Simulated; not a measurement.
# CH3AlCl2O: a barrier at many levels of theory, part 3 of 4

Gaussian basis. Earlier steps stand in the parts before.

### Step 16. RPA on PBE/def2-TZVPP

The inputs:

r/in.yaml

```yaml
crystal:
  periodic: [false, false, false]
  atoms:
    - {symbol: Al, position_ang: [-0.740010, -0.719593, 1.099625]}
    - {symbol: Cl, position_ang: [0.596697, -2.290236, 1.372459]}
    - {symbol: O, position_ang: [-0.448217, 0.459130, -0.038635]}
    - {symbol: C, position_ang: [0.559800, 0.726690, -0.975458]}
    - {symbol: H, position_ang: [1.354346, -0.027274, -0.959096]}
    - {symbol: Cl, position_ang: [-2.458532, -0.606437, 2.249633]}
    - {symbol: H, position_ang: [0.130030, 0.754389, -1.980845]}
    - {symbol: H, position_ang: [1.005885, 1.703531, -0.767784]}
basis:
  gaussian: {orbitals: def2-TZVPP}
hamiltonian: {xc: pbe}
correlation: {method: rpa}
```

ts/in.yaml

```yaml
crystal:
  periodic: [false, false, false]
  atoms:
    - {symbol: Al, position_ang: [-0.813934, -0.174531, 0.521705]}
    - {symbol: Cl, position_ang: [1.038781, -1.691717, 1.127648]}
    - {symbol: O, position_ang: [-0.076164, 1.361533, 0.514039]}
    - {symbol: C, position_ang: [0.183176, 0.733090, -0.806490]}
    - {symbol: H, position_ang: [1.221046, -1.103505, -0.037415]}
    - {symbol: Cl, position_ang: [-2.507029, -1.062430, 1.327142]}
    - {symbol: H, position_ang: [-0.303353, 1.267944, -1.624734]}
    - {symbol: H, position_ang: [1.257477, 0.669816, -1.021996]}
basis:
  gaussian: {orbitals: def2-TZVPP}
hamiltonian: {xc: pbe}
correlation: {method: rpa}
```

p/in.yaml

```yaml
crystal:
  periodic: [false, false, false]
  atoms:
    - {symbol: Al, position_ang: [-0.596174, -0.779348, 0.331590]}
    - {symbol: Cl, position_ang: [0.560216, -2.521863, 0.519881]}
    - {symbol: O, position_ang: [0.523615, 0.765351, 0.599935]}
    - {symbol: C, position_ang: [0.042613, 0.593036, -0.844486]}
    - {symbol: H, position_ang: [1.481398, 0.700227, 0.666594]}
    - {symbol: Cl, position_ang: [-2.426442, -0.680644, 1.333139]}
    - {symbol: H, position_ang: [-0.483166, 1.504496, -1.113051]}
    - {symbol: H, position_ang: [0.897939, 0.418943, -1.493702]}
basis:
  gaussian: {orbitals: def2-TZVPP}
hamiltonian: {xc: pbe}
correlation: {method: rpa}
```

Each run has its own folder and the same command.

The run is started by

```console
dft run in.yaml --threads 4 --pin off --events-out ev --progress --plain --max-ram 9574MiB
```

r printed, cut to the lines that bear on the results:

```text
Functional definition: PBE
  name "PBE"
  cite "Perdew, Burke & Ernzerhof, Phys. Rev. Lett. 77, 3865 (1996) doi:10.1103/PhysRevLett.77.3865"
  parent pbe
[...]
1376 factors; integrals over basis functions are off by at most 1.2e-3 eV
[...]
mean field -34764.90862398 eV, -1277.5868274297 hartree, gradient 8.5e-6 eV, S^2 0.000000; 0 other end points of the search recorded, 0 dependent functions left out
17 core orbitals not correlated: weight in the atoms' cores, before any rotation towards them, 1.000 or more for the frozen orbitals, at most 0.000 for the correlated occupied ones
reference -34711.45648630 eV, -1275.6224976011 hartree; 15, 15 occupied and 198, 198 virtual orbitals, 1376 factors
Total energy: -34749.06106579 eV, -1277.0044404081 hartree
```

Log of ts, cut to the lines that bear on the results:

```text
[... 4 set-up lines as earlier in the session ...]
[...]
1373 factors; integrals over basis functions are off by at most 1.1e-3 eV
[...]
mean field -34761.40907920 eV, -1277.4582215312 hartree, gradient 1.2e-6 eV, S^2 0.000000; 0 other end points of the search recorded, 0 dependent functions left out
17 core orbitals not correlated: weight in the atoms' cores, before any rotation towards them, 1.000 or more for the frozen orbitals, at most 0.000 for the correlated occupied ones
reference -34706.74433164 eV, -1275.4493291115 hartree; 15, 15 occupied and 198, 198 virtual orbitals, 1373 factors
Total energy: -34745.33251654 eV, -1276.8674187507 hartree
```

p printed, cut to the lines that bear on the results:

```text
[... 4 set-up lines as earlier in the session ...]
[...]
1379 factors; integrals over basis functions are off by at most 1.0e-3 eV
[...]
mean field -34763.65874502 eV, -1277.5408952253 hartree, gradient 4.8e-6 eV, S^2 0.000000; 0 other end points of the search recorded, 0 dependent functions left out
17 core orbitals not correlated: weight in the atoms' cores, before any rotation towards them, 1.000 or more for the frozen orbitals, at most 0.000 for the correlated occupied ones
reference -34709.96246980 eV, -1275.5675935076 hartree; 15, 15 occupied and 198, 198 virtual orbitals, 1379 factors
Total energy: -34747.78375238 eV, -1276.9575000061 hartree
```

Wall times: 4.6 s (r), 4.8 s (ts), 4.6 s (p) on 4 threads of Arm Neoverse V1, shared host; peak memory 0.52 GiB.

Barrier 359.8 kJ/mol; end less start +123.2 kJ/mol.

### Step 17. CCSD(T)/def2-TZVPP

Each input of step 16 (r, ts, p) changes in the same lines:

```diff
-hamiltonian: {xc: pbe}
-correlation: {method: rpa}
+correlation: {method: ccsd_t}
```

Each run has its own folder and the same command.

The run is started by

```console
dft run in.yaml --threads 4 --pin off --events-out ev --progress --plain --max-ram 9574MiB
```

Output in r, cut to the lines that bear on the results:

```text
Functional definition: HF
  name "HF"
  cite "Fock, Z. Phys. 61, 126 (1930) doi:10.1007/BF01340294"
[... 1 set-up line as earlier in the session ...]
[...]
1376 factors; integrals over basis functions are off by at most 1.2e-3 eV
[...]
mean field -34713.02810367 eV, -1275.6802534745 hartree, gradient 5.5e-6 eV, S^2 0.000000; 0 other end points of the search recorded, 0 dependent functions left out
17 core orbitals not correlated: weight in the atoms' cores, before any rotation towards them, 1.000 or more for the frozen orbitals, at most 0.000 for the correlated occupied ones
reference -34713.02810367 eV, -1275.6802534745 hartree; 15, 15 occupied and 198, 198 virtual orbitals, 1376 factors
second order -23.18759348 eV of doubles, -0.00000000 eV of singles
cycle   1  -23.87733612 eV  change   -6.9e-1 eV  update   9.4e-2
[...]
cycle   9  -24.46625840 eV  change   -2.6e-5 eV  update   2.0e-5
perturbative correction -0.96104733 eV, -0.0353178379 hartree
Total energy: -34738.45540940 eV, -1276.6146897247 hartree
```

ts printed, cut to the lines that bear on the results:

```text
[... 4 set-up lines as earlier in the session ...]
[...]
1373 factors; integrals over basis functions are off by at most 1.1e-3 eV
[...]
mean field -34708.48289065 eV, -1275.5132199766 hartree, gradient 2.8e-6 eV, S^2 0.000000; 0 other end points of the search recorded, 0 dependent functions left out
17 core orbitals not correlated: weight in the atoms' cores, before any rotation towards them, 1.000 or more for the frozen orbitals, at most 0.000 for the correlated occupied ones
reference -34708.48289065 eV, -1275.5132199766 hartree; 15, 15 occupied and 198, 198 virtual orbitals, 1373 factors
second order -23.90272139 eV of doubles, -0.00000000 eV of singles
cycle   1  -24.40244120 eV  change   -5.0e-1 eV  update   1.1e-1
[...]
cycle  10  -25.07376991 eV  change   -9.0e-7 eV  update   1.9e-5
perturbative correction -1.08306701 eV, -0.0398019785 hartree
Total energy: -34734.63972757 eV, -1276.4744660036 hartree
```

Log of p, cut to the lines that bear on the results:

```text
[... 4 set-up lines as earlier in the session ...]
[...]
1379 factors; integrals over basis functions are off by at most 1.0e-3 eV
[...]
mean field -34711.50923784 eV, -1275.6244361845 hartree, gradient 3.7e-6 eV, S^2 0.000000; 0 other end points of the search recorded, 0 dependent functions left out
17 core orbitals not correlated: weight in the atoms' cores, before any rotation towards them, 1.000 or more for the frozen orbitals, at most 0.000 for the correlated occupied ones
reference -34711.50923784 eV, -1275.6244361845 hartree; 15, 15 occupied and 198, 198 virtual orbitals, 1379 factors
second order -23.37140150 eV of doubles, -0.00000000 eV of singles
cycle   1  -24.05906122 eV  change   -6.9e-1 eV  update   9.1e-2
[...]
cycle   9  -24.64845925 eV  change   -1.3e-5 eV  update   1.6e-5
perturbative correction -0.99445455 eV, -0.0365455306 hartree
Total energy: -34737.15215163 eV, -1276.5667958851 hartree
```

They took 1.7 min (r), 1.7 min (ts), 99 s (p) on 4 threads of Arm Neoverse V1, shared host; peak memory 3.7 GiB.

At this level: barrier 368.2 kJ/mol, step energy +125.7 kJ/mol.

### Step 18. MP2/def2-QZVPP

The same edit goes into each in.yaml of step 17 (r, ts, p):

```diff
-  gaussian: {orbitals: def2-TZVPP}
-correlation: {method: ccsd_t}
+  gaussian: {orbitals: "def2-QZVPP.json"}
+correlation: {method: mp2}
```

The basis file named in the input lies beside it (Basis Set Exchange, JSON).

The same command starts each run, in its folder.

The run is started by

```console
dft run in.yaml --threads 4 --pin off --events-out ev --progress --plain --max-ram 9574MiB
```

r printed, cut to the lines that bear on the results:

```text
[... 4 set-up lines as earlier in the session ...]
[...]
2463 factors; integrals over basis functions are off by at most 9.2e-4 eV
[...]
mean field -34714.06971810 eV, -1275.7185320986 hartree, gradient 2.4e-6 eV, S^2 0.000000; 0 other end points of the search recorded, 0 dependent functions left out
17 core orbitals not correlated: weight in the atoms' cores, before any rotation towards them, 1.000 or more for the frozen orbitals, at most 0.000 for the correlated occupied ones
reference -34714.06971810 eV, -1275.7185320986 hartree; 15, 15 occupied and 382, 382 virtual orbitals, 2463 factors
second order -25.26237795 eV of doubles, -0.00000000 eV of singles
Total energy: -34739.33209604 eV, -1276.6469073646 hartree
```

Output in ts, cut to the lines that bear on the results:

```text
[... 4 set-up lines as earlier in the session ...]
[...]
2464 factors; integrals over basis functions are off by at most 1.1e-3 eV
[...]
mean field -34709.52136417 eV, -1275.5513831745 hartree, gradient 2.3e-6 eV, S^2 0.000000; 0 other end points of the search recorded, 0 dependent functions left out
17 core orbitals not correlated: weight in the atoms' cores, before any rotation towards them, 1.000 or more for the frozen orbitals, at most 0.000 for the correlated occupied ones
reference -34709.52136417 eV, -1275.5513831745 hartree; 15, 15 occupied and 382, 382 virtual orbitals, 2464 factors
second order -25.96408169 eV of doubles, -0.00000000 eV of singles
Total energy: -34735.48544586 eV, -1276.5055455777 hartree
```

Output in p, cut to the lines that bear on the results:

```text
[... 4 set-up lines as earlier in the session ...]
[...]
2469 factors; integrals over basis functions are off by at most 9.4e-4 eV
[...]
mean field -34712.53995985 eV, -1275.6623145197 hartree, gradient 2.7e-6 eV, S^2 0.000000; 0 other end points of the search recorded, 0 dependent functions left out
17 core orbitals not correlated: weight in the atoms' cores, before any rotation towards them, 1.000 or more for the frozen orbitals, at most 0.000 for the correlated occupied ones
reference -34712.53995985 eV, -1275.6623145197 hartree; 15, 15 occupied and 382, 382 virtual orbitals, 2469 factors
second order -25.45962171 eV of doubles, -0.00000000 eV of singles
Total energy: -34737.99958156 eV, -1276.5979383605 hartree
```

Times: 16 s (r), 17 s (ts), 17 s (p) on 4 threads of Arm Neoverse V1, shared host; peak memory 2.1 GiB.

Barrier 371.1 kJ/mol; end less start +128.6 kJ/mol.

### Step 19. Hartree-Fock/STO-3G

The same edit goes into each in.yaml of step 18 (r, ts, p):

```diff
-  gaussian: {orbitals: "def2-QZVPP.json"}
-correlation: {method: mp2}
+  gaussian: {orbitals: STO-3G}
+hamiltonian: {xc: hf}
```

One command serves all of them, each in its own folder.

The run is started by

```console
dft run in.yaml --threads 4 --pin off --events-out ev --progress --plain --max-ram 9574MiB
```

r printed, cut to the lines that bear on the results:

```text
[... 4 set-up lines as earlier in the session ...]
[...]
474 factors; integrals over basis functions are off by at most 2.7e-5 eV
[...]
mean field -34324.37134254 eV, -1261.3973809437 hartree, gradient 9.0e-6 eV, S^2 0.000000; 0 other end points of the search recorded, 0 dependent functions left out
reference -34324.37134254 eV, -1261.3973809437 hartree; 32, 32 occupied and 8, 8 virtual orbitals, 474 factors
Total energy: -34324.37134254 eV, -1261.3973809437 hartree
```

ts printed, cut to the lines that bear on the results:

```text
[... 4 set-up lines as earlier in the session ...]
[...]
472 factors; integrals over basis functions are off by at most 6.6e-5 eV
[...]
mean field -34318.35663806 eV, -1261.1763446312 hartree, gradient 1.1e-5 eV, S^2 0.000000; 0 other end points of the search recorded, 0 dependent functions left out
reference -34318.35663806 eV, -1261.1763446312 hartree; 32, 32 occupied and 8, 8 virtual orbitals, 472 factors
Total energy: -34318.35663806 eV, -1261.1763446312 hartree
```

Output in p, cut to the lines that bear on the results:

```text
[... 4 set-up lines as earlier in the session ...]
[...]
474 factors; integrals over basis functions are off by at most 4.5e-5 eV
[...]
mean field -34323.45936356 eV, -1261.3638663345 hartree, gradient 1.3e-5 eV, S^2 0.000000; 0 other end points of the search recorded, 0 dependent functions left out
reference -34323.45936356 eV, -1261.3638663345 hartree; 32, 32 occupied and 8, 8 virtual orbitals, 474 factors
Total energy: -34323.45936356 eV, -1261.3638663345 hartree
```

Wall times: 0.15 s (r), 0.15 s (ts), 0.15 s (p) on 4 threads of Arm Neoverse V1, shared host.

This gives 580.3 kJ/mol for the barrier and +88.0 kJ/mol for the step.

### Step 20. PBE-D4/STO-3G

Each input of step 19 (r, ts, p) changes in the same lines:

```diff
-hamiltonian: {xc: hf}
+hamiltonian: {xc: pbe, dispersion: d4}
```

One command serves all of them, each in its own folder.

The run is started by

```console
dft run in.yaml --threads 4 --pin off --events-out ev --progress --plain --max-ram 9574MiB
```

Output in r, cut to the lines that bear on the results:

```text
[... 4 set-up lines as earlier in the session ...]
[...]
474 factors; integrals over basis functions are off by at most 2.7e-5 eV
[...]
mean field -34368.19561883 eV, -1263.0078933924 hartree, gradient 2.5e-5 eV, S^2 0.000000; 0 other end points of the search recorded, 0 dependent functions left out
reference -34368.19564205 eV, -1263.0078942456 hartree; 32, 32 occupied and 8, 8 virtual orbitals, 474 factors
Total energy: -34368.38604674 eV, -1263.0148914891 hartree
```

Log of ts, cut to the lines that bear on the results:

```text
[... 4 set-up lines as earlier in the session ...]
[...]
472 factors; integrals over basis functions are off by at most 6.6e-5 eV
[...]
mean field -34363.65448227 eV, -1262.8410097020 hartree, gradient 4.9e-5 eV, S^2 0.000000; 0 other end points of the search recorded, 0 dependent functions left out
reference -34363.65450281 eV, -1262.8410104568 hartree; 32, 32 occupied and 8, 8 virtual orbitals, 472 factors
Total energy: -34363.86087529 eV, -1262.8485945055 hartree
```

p printed, cut to the lines that bear on the results:

```text
[... 4 set-up lines as earlier in the session ...]
[...]
474 factors; integrals over basis functions are off by at most 4.5e-5 eV
[...]
mean field -34367.42698958 eV, -1262.9796467883 hartree, gradient 1.1e-5 eV, S^2 0.000000; 0 other end points of the search recorded, 0 dependent functions left out
reference -34367.42701254 eV, -1262.9796476322 hartree; 32, 32 occupied and 8, 8 virtual orbitals, 474 factors
Total energy: -34367.63145865 eV, -1262.9871608880 hartree
```

Times: 0.4 s (r), 0.45 s (ts), 0.45 s (p) on 4 threads of Arm Neoverse V1, shared host.

Barrier 436.6 kJ/mol; end less start +72.8 kJ/mol.

### Step 21. B3LYP-D4/6-31G

Each input of step 20 (r, ts, p) changes in the same lines:

```diff
-  gaussian: {orbitals: STO-3G}
-hamiltonian: {xc: pbe, dispersion: d4}
+  gaussian: {orbitals: 6-31G}
+hamiltonian: {xc: {name: B3LYP}, dispersion: d4}
```

One command serves all of them, each in its own folder.

The run is started by

```console
dft run in.yaml --threads 4 --pin off --events-out ev --progress --plain --max-ram 9574MiB
```

Output in r, cut to the lines that bear on the results:

```text
[... 6 set-up lines as earlier in the session ...]
[...]
717 factors; integrals over basis functions are off by at most 2.0e-4 eV
[...]
mean field -34777.15903431 eV, -1278.0370217058 hartree, gradient 4.9e-6 eV, S^2 0.000000; 0 other end points of the search recorded, 0 dependent functions left out
reference -34777.15928816 eV, -1278.0370310346 hartree; 32, 32 occupied and 31, 31 virtual orbitals, 717 factors
Total energy: -34777.46794233 eV, -1278.0483738661 hartree
```

Log of ts, cut to the lines that bear on the results:

```text
[... 6 set-up lines as earlier in the session ...]
[...]
716 factors; integrals over basis functions are off by at most 3.0e-4 eV
[...]
mean field -34772.86513015 eV, -1277.8792236386 hartree, gradient 5.9e-6 eV, S^2 0.000000; 0 other end points of the search recorded, 0 dependent functions left out
reference -34772.86539083 eV, -1277.8792332181 hartree; 32, 32 occupied and 31, 31 virtual orbitals, 716 factors
Total energy: -34773.20047798 eV, -1277.8915474439 hartree
```

Log of p, cut to the lines that bear on the results:

```text
[... 6 set-up lines as earlier in the session ...]
[...]
716 factors; integrals over basis functions are off by at most 2.5e-4 eV
[...]
mean field -34775.91459635 eV, -1277.9912894544 hartree, gradient 5.4e-5 eV, S^2 0.000000; 0 other end points of the search recorded, 0 dependent functions left out
reference -34775.91485525 eV, -1277.9912989686 hartree; 32, 32 occupied and 31, 31 virtual orbitals, 716 factors
Total energy: -34776.24689715 eV, -1278.0035012834 hartree
```

They took 0.9 s (r), 0.9 s (ts), 0.9 s (p) on 4 threads of Arm Neoverse V1, shared host.

This gives 411.7 kJ/mol for the barrier and +117.8 kJ/mol for the step.

### Step 22. SPW92/def2-SVP

The same edit goes into each in.yaml of step 21 (r, ts, p):

```diff
-  gaussian: {orbitals: 6-31G}
-hamiltonian: {xc: {name: B3LYP}, dispersion: d4}
+  gaussian: {orbitals: def2-SVP}
+hamiltonian: {xc: lda}
```

One command serves all of them, each in its own folder.

The run is started by

```console
dft run in.yaml --threads 4 --pin off --events-out ev --progress --plain --max-ram 9574MiB
```

Output in r, cut to the lines that bear on the results:

```text
[... 5 set-up lines as earlier in the session ...]
[...]
1058 factors; their error is unknown
[...]
mean field -34633.19748801 eV, -1272.7465324601 hartree, gradient 4.4e-5 eV, S^2 0.000000; 0 other end points of the search recorded, 0 dependent functions left out
reference -34633.19752225 eV, -1272.7465337182 hartree; 32, 32 occupied and 65, 65 virtual orbitals, 1058 factors
Total energy: -34633.19752225 eV, -1272.7465337182 hartree
```

Log of ts, cut to the lines that bear on the results:

```text
[... 5 set-up lines as earlier in the session ...]
[...]
1058 factors; their error is unknown
[...]
mean field -34629.72714208 eV, -1272.6189995994 hartree, gradient 2.1e-5 eV, S^2 0.000000; 0 other end points of the search recorded, 0 dependent functions left out
reference -34629.72717634 eV, -1272.6190008585 hartree; 32, 32 occupied and 65, 65 virtual orbitals, 1058 factors
Total energy: -34629.72717634 eV, -1272.6190008585 hartree
```

Log of p, cut to the lines that bear on the results:

```text
[... 5 set-up lines as earlier in the session ...]
[...]
1058 factors; their error is unknown
[...]
mean field -34632.00354457 eV, -1272.7026558477 hartree, gradient 2.6e-5 eV, S^2 0.000000; 0 other end points of the search recorded, 0 dependent functions left out
reference -34632.00357853 eV, -1272.7026570960 hartree; 32, 32 occupied and 65, 65 virtual orbitals, 1058 factors
Total energy: -34632.00357853 eV, -1272.7026570960 hartree
```

Wall times: 0.5 s (r), 0.5 s (ts), 0.5 s (p) on 4 threads of Arm Neoverse V1, shared host.

Barrier 334.8 kJ/mol; end less start +115.2 kJ/mol.

### Step 23. PBE-D4/def2-SVP

The same edit goes into each in.yaml of step 22 (r, ts, p):

```diff
-hamiltonian: {xc: lda}
+hamiltonian: {xc: pbe, dispersion: d4}
```

One command serves all of them, each in its own folder.

The run is started by

```console
dft run in.yaml --threads 4 --pin off --events-out ev --progress --plain --max-ram 9574MiB
```

r printed, cut to the lines that bear on the results:

```text
[... 4 set-up lines as earlier in the session ...]
[...]
1058 factors; their error is unknown
[...]
mean field -34750.01829057 eV, -1277.0396177702 hartree, gradient 3.8e-5 eV, S^2 0.000000; 0 other end points of the search recorded, 0 dependent functions left out
reference -34750.01832711 eV, -1277.0396191131 hartree; 32, 32 occupied and 65, 65 virtual orbitals, 1058 factors
Total energy: -34750.20873181 eV, -1277.0466163565 hartree
```

Log of ts, cut to the lines that bear on the results:

```text
[... 4 set-up lines as earlier in the session ...]
[...]
1058 factors; their error is unknown
[...]
mean field -34746.43834527 eV, -1276.9080572067 hartree, gradient 4.7e-5 eV, S^2 0.000000; 0 other end points of the search recorded, 0 dependent functions left out
reference -34746.43838176 eV, -1276.9080585478 hartree; 32, 32 occupied and 65, 65 virtual orbitals, 1058 factors
Total energy: -34746.64475424 eV, -1276.9156425965 hartree
```

Output in p, cut to the lines that bear on the results:

```text
[... 4 set-up lines as earlier in the session ...]
[...]
1058 factors; their error is unknown
[...]
mean field -34748.77068314 eV, -1276.9937690428 hartree, gradient 2.9e-5 eV, S^2 0.000000; 0 other end points of the search recorded, 0 dependent functions left out
reference -34748.77071917 eV, -1276.9937703666 hartree; 32, 32 occupied and 65, 65 virtual orbitals, 1058 factors
Total energy: -34748.97516527 eV, -1277.0012836224 hartree
```

Wall times: 0.8 s (r), 0.85 s (ts), 0.85 s (p) on 4 threads of Arm Neoverse V1, shared host.

Barrier 343.9 kJ/mol; end less start +119.0 kJ/mol.

(Continued in part 4 of 4.)
